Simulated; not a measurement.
## TaRh3 under changes of volume

One of the cells (14.378 Å³/atom); the others are scaled copies at fixed shape and fractional positions:

```
Ta Rh
1.0
     3.86000    0.00000    0.00000
     0.00000    3.86000    0.00000
     0.00000    0.00000    3.86000
Ta Rh
1 3
Direct
  0.00000 0.00000 0.00000
  0.50000 0.50000 0.00000
  0.50000 0.00000 0.50000
  0.00000 0.50000 0.50000
```

- Program: an electronic-structure code
- Functional: PBEsol
- Potentials or basis: built-in PAW
- Cutoff: 420 eV (not typed: the program's choice for these potentials)
- k mesh: 7 × 7 × 7
- Occupations: fermi-dirac, width 0.05 eV
- Spin: no spin polarisation

```tsv
volume (Å³/atom)	energy over the lowest point (meV/atom)	pressure (GPa)
13.515	34.05	16.8
13.803	?	?
14.091	0.00	2.8
14.378	0.52	-3.1
14.666	11.01	-8.4
14.953	30.39	-13.0
15.241	57.66	-17.2
```

Task: What does the run at 13.803 Å³/atom give?

Result: Energy over the lowest point 10.74 meV/atom; pressure 9.4 GPa.

Worked out: A Birch-Murnaghan fit of order 3 (a polynomial in V^(-2/3)) to the other rows has its minimum at 14.22 Å³/atom with B0 = V·E''(V) = 293 GPa and B' = 4.8. It gives 10.70 meV/atom at 13.803 Å³/atom, against the run's 10.74, and -dE/dV = 9.3 GPa, against 9.4.

Energies are extrapolated to zero smearing.

Caveats: the PAW data sets come from PBE, with cores solved anew for the run's functional, which leaves a small shift of forces and pressure.

Run times: 7 timed runs behind this (PBEsol single point; inputs of 4 atoms) took 2.4 to 4.7 s of wall time each (median 3.4 s), on one thread of Intel Xeon at 2.3 GHz. Launch command: `dft run input.yaml --threads 1 --pin off --max-ram 3584MiB --backend cpu --events-out ev --progress --plain --runs-dir out`. The hosts were shared, so the times are rough. The program was a development build.
